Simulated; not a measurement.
The system is CuTe.

```
Te Cu
1.0
     3.15500    0.00000    0.00000
     0.00000    4.09200    0.00000
     0.00000    0.00000    6.95600
Te Cu
2 2
Direct
  0.50000 0.50000 0.77870
  0.00000 0.00000 0.22130
  0.50000 0.00000 0.54730
  0.00000 0.50000 0.45270
```

| Property | Result |
| --- | --- |
| Program | unnamed code |
| Task | single point |
| Functional | PBE |
| Potentials or basis | built-in PAW |
| Cutoff | 420 eV (not typed: the program's choice for these potentials) |
| k mesh | 8 × 7 × 4 |
| Occupations | fermi-dirac, width 0.05 eV |
| Spin | no spin polarisation |

On this cell: pressure 1.2 GPa; largest force 0.074 eV/Å; band gap on the k mesh none (metal or under the smearing width).

The same run follows on a disturbed copy (atoms moved at random, drawn with an rms of 0.05 Å):

```
CELL_PARAMETERS angstrom
3.15500 0.00000 0.00000
0.00000 4.09200 0.00000
0.00000 0.00000 6.95600
ATOMIC_POSITIONS crystal
Te 0.49870 0.50409 0.78006
Te 0.98428 0.99026 0.22759
Cu 0.50338 0.99031 0.54416
Cu 0.99287 0.51006 0.45593
```

Question: What changes?

Answer: The energy (extrapolated to zero smearing) moves by +8.6 meV/atom; pressure 2.0 GPa; largest force 0.554 eV/Å; band gap on the k mesh none (metal or under the smearing width).

Forces in eV/Å, atoms in the order of the input:
```
Te  -0.028 -0.225  0.042
Te   0.068  0.363 -0.335
Cu  -0.068  0.394  0.142
Cu   0.028 -0.533  0.151
```

Stress tensor (GPa, compression positive):
```
 1.44 -0.07 -0.34
-0.07  1.56 -1.38
-0.34 -1.38  3.05
```

Timing: of two timed runs behind this (PBE single point; inputs of 4 atoms), the shorter took 7.3 s of wall time and the longer 26 s, on 2 threads of Intel Xeon at 2.7 GHz. Launch command: `dft run input.yaml --threads 2 --pin off --max-ram 5120MiB --backend cpu --events-out ev --progress --plain --runs-dir out`. The hosts were shared with other jobs. The program was a development build.
